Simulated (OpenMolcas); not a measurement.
# Ag³⁺ among point charges: CASSCF and CASPT2 levels and susceptibility, part 2 of 2

How does a field of 6 point charges split the states of Ag³⁺, and what χT follows?

OpenMolcas 26.06; ANO-RCC-VDZP, DKH2, active space 8 electrons in 5 orbitals (4d), orbitals: per spin and parity. Surroundings: 6 point charges of -1.36 e arranged as a tetragonal octahedron (D4h), 1.93 Å from the ion, with the axial distance 2.316 Å. The steps go on from the part before.

## Step 6: CASPT2: IPEA 0.25, imaginary shift 0.1 (closed shells correlated: 4s 4p)

The input, a.inp:

```
>>> COPY JOB001 $Project.JobIph
&CASPT2
Multistate=10 1 2 3 4 5 6 7 8 9 10
NoMult
Frozen=8 6
IPEA=0.25
Imaginary=0.1
MaxIter=60
WThr=0.0 0.3 0.05
PrWF=0.5
NoMix
>>> COPY JOB002 $Project.JobIph
&CASPT2
Multistate=15 1 2 3 4 5 6 7 8 9 10 11 12 13 14 15
NoMult
Frozen=8 6
IPEA=0.25
Imaginary=0.1
MaxIter=60
WThr=0.0 0.3 0.05
PrWF=0.5
NoMix
```

Output (excerpt; [...] marks lines left out):

```text
[...]
      Active orbitals                            5   0
[...]
      E2 (Variational):          -0.2878044689
      Total energy:           -5316.3168826198
[...]
::    CASPT2 Root  1     Total energy:  -5316.31688262
::    CASPT2 Root  2     Total energy:  -5316.30235886
[...]
::    CASPT2 Root 12     Total energy:  -5316.19140721
::    CASPT2 Root 13     Total energy:  -5316.18877589
::    CASPT2 Root 14     Total energy:  -5316.18681261
::    CASPT2 Root 15     Total energy:  -5316.08566964
```

Time for this run: 1.5 s (1 thread, shared host).

SS-CASPT2: lowest energy less the reference's lowest, -0.2878 hartree; reference weights 0.945 to 0.952.

Spin-free states, with their symmetry labels:

```
state  degeneracy  E (cm-1)  free-ion L (%)
  3B1           1         0         F (100)
   3E           2      3188          F (98)
  3B2           1      5856         F (100)
  3A2           1      6026          F (83)
   3E           2      8532         F (100)
  1A1           1     11469          D (68)
  1B1           1     13437          D (82)
   1E           2     15653          D (88)
  3A2           1     17654          P (83)
  1B2           1     18188          D (91)
  1A2           1     18317         G (100)
  1A1           1     21216          G (69)
   3E           2     21217          P (98)
   1E           2     24518          G (88)
  1A1           1     27146          G (99)
   1E           2     27539          G (99)
  1B1           1     28116          G (82)
  1B2           1     28547          G (91)
  1A1           1     50745          S (98)
```

With spin-orbit coupling:

```json
{"E (cm-1)": "0", "Degeneracy": "1", "Label": "B2", "2S+1": "3", "g": ""}
{"E (cm-1)": "12", "Degeneracy": "2", "Label": "E", "2S+1": "3", "g": "0.00 0.00 5.56"}
{"E (cm-1)": "2100", "Degeneracy": "1", "Label": "A1", "2S+1": "3", "g": ""}
{"E (cm-1)": "2480", "Degeneracy": "1", "Label": "A2", "2S+1": "3", "g": ""}
{"E (cm-1)": "4360", "Degeneracy": "2", "Label": "E", "2S+1": "3", "g": "0.00 0.00 0.53"}
{"E (cm-1)": "4530", "Degeneracy": "1", "Label": "B1", "2S+1": "3", "g": ""}
{"E (cm-1)": "5370", "Degeneracy": "1", "Label": "A1", "2S+1": "3", "g": ""}
{"E (cm-1)": "6560", "Degeneracy": "2", "Label": "E", "2S+1": "3", "g": "0.00 0.00 2.59"}
{"E (cm-1)": "6670", "Degeneracy": "1", "Label": "B1", "2S+1": "3", "g": ""}
{"E (cm-1)": "6740", "Degeneracy": "1", "Label": "B2", "2S+1": "3", "g": ""}
{"E (cm-1)": "7970", "Degeneracy": "2", "Label": "E", "2S+1": "3", "g": "0.00 0.00 0.63"}
{"E (cm-1)": "9600", "Degeneracy": "1", "Label": "A1", "2S+1": "3", "g": ""}
{"E (cm-1)": "10230", "Degeneracy": "1", "Label": "A2", "2S+1": "3", "g": ""}
{"E (cm-1)": "10920", "Degeneracy": "1", "Label": "B1", "2S+1": "3", "g": ""}
{"E (cm-1)": "10930", "Degeneracy": "1", "Label": "B2", "2S+1": "3", "g": ""}
{"E (cm-1)": "11210", "Degeneracy": "2", "Label": "E", "2S+1": "3", "g": "0.00 0.00 0.23"}
{"E (cm-1)": "15270", "Degeneracy": "1", "Label": "A1", "2S+1": "1", "g": ""}
{"E (cm-1)": "15990", "Degeneracy": "2", "Label": "E", "2S+1": "3", "g": "0.00 0.00 2.35"}
{"E (cm-1)": "16240", "Degeneracy": "1", "Label": "B1", "2S+1": "1", "g": ""}
{"E (cm-1)": "18090", "Degeneracy": "1", "Label": "B2", "2S+1": "1", "g": ""}
{"E (cm-1)": "19170", "Degeneracy": "1", "Label": "A1", "2S+1": "3", "g": ""}
{"E (cm-1)": "20190", "Degeneracy": "1", "Label": "A2", "2S+1": "1", "g": ""}
{"E (cm-1)": "21000", "Degeneracy": "2", "Label": "E", "2S+1": "3", "g": "0.00 0.00 2.37"}
{"E (cm-1)": "22490", "Degeneracy": "1", "Label": "B1", "2S+1": "3", "g": ""}
```

Powder χT (cm³ K/mol): 0.56 at 2 K, 1.34 at 5 K, 1.97 at 10 K, 2.23 at 20 K, 2.31 at 50 K, 2.34 at 100 K, 2.36 at 150 K, 2.39 at 200 K, 2.42 at 250 K, 2.44 at 300 K.

## Step 7: The methods side by side

A. CASSCF
B. SS-CASPT2, IPEA 0.25, imaginary shift 0.1 (closed shells correlated: 4s 4p)

```
method  ground state  first state of that spin (cm-1)  first gap with spin-orbit (cm-1)  χT at 300 K
     A           3B1                          3E 3232                               5.2         2.45
     B           3B1                          3E 3188                              12.1         2.44
```

## Step 8: Summary of results

This closing draws on all 2 parts.

| quantity | value |
| --- | --- |
| method | SS-CASPT2, IPEA 0.25, imaginary shift 0.1 (closed shells correlated: 4s 4p) |
| spin-free ground state | 3B1, 1-fold in its orbital part |
| first state of the same spin within the active space | 3E at 3190 cm⁻¹ |
| lowest level | 1-fold B2 |
| next level | 12.1 cm⁻¹ |
| χT at 300 K | 2.44 cm³ K/mol |
| effective moment at 300 K | 4.42 μB |

Cost by method:

```
                                              method  time of its own steps  time with the reference
                                           A. CASSCF                  4.7 s                    4.7 s
B. SS-CASPT2, IPEA 0.25, imaginary shift 0.1, +4s 4p                  1.5 s                    6.2 s
```

Times are of one thread on a shared host.

**Reading.** The spin-free ground state (3B1) comes to 100 % from free-ion F terms and keeps the highest spin of the shell. χT at 300 K is 2.44, against 1.00 cm³ K/mol for the spin alone, so orbital moment adds to it. The field of point charges can differ much from that of real complexes. Point charges carry no covalency, so the field is a model and not that of real ligands.

Of two timed runs behind this, the shorter needed 1.5 s of wall time and the longer 4.7 s, on one thread (processor not recorded). Launch command: `OMP_NUM_THREADS=1 MOLCAS_MEM=1689 MOLCAS_PROJECT=a pymolcas a.inp > a.log`.
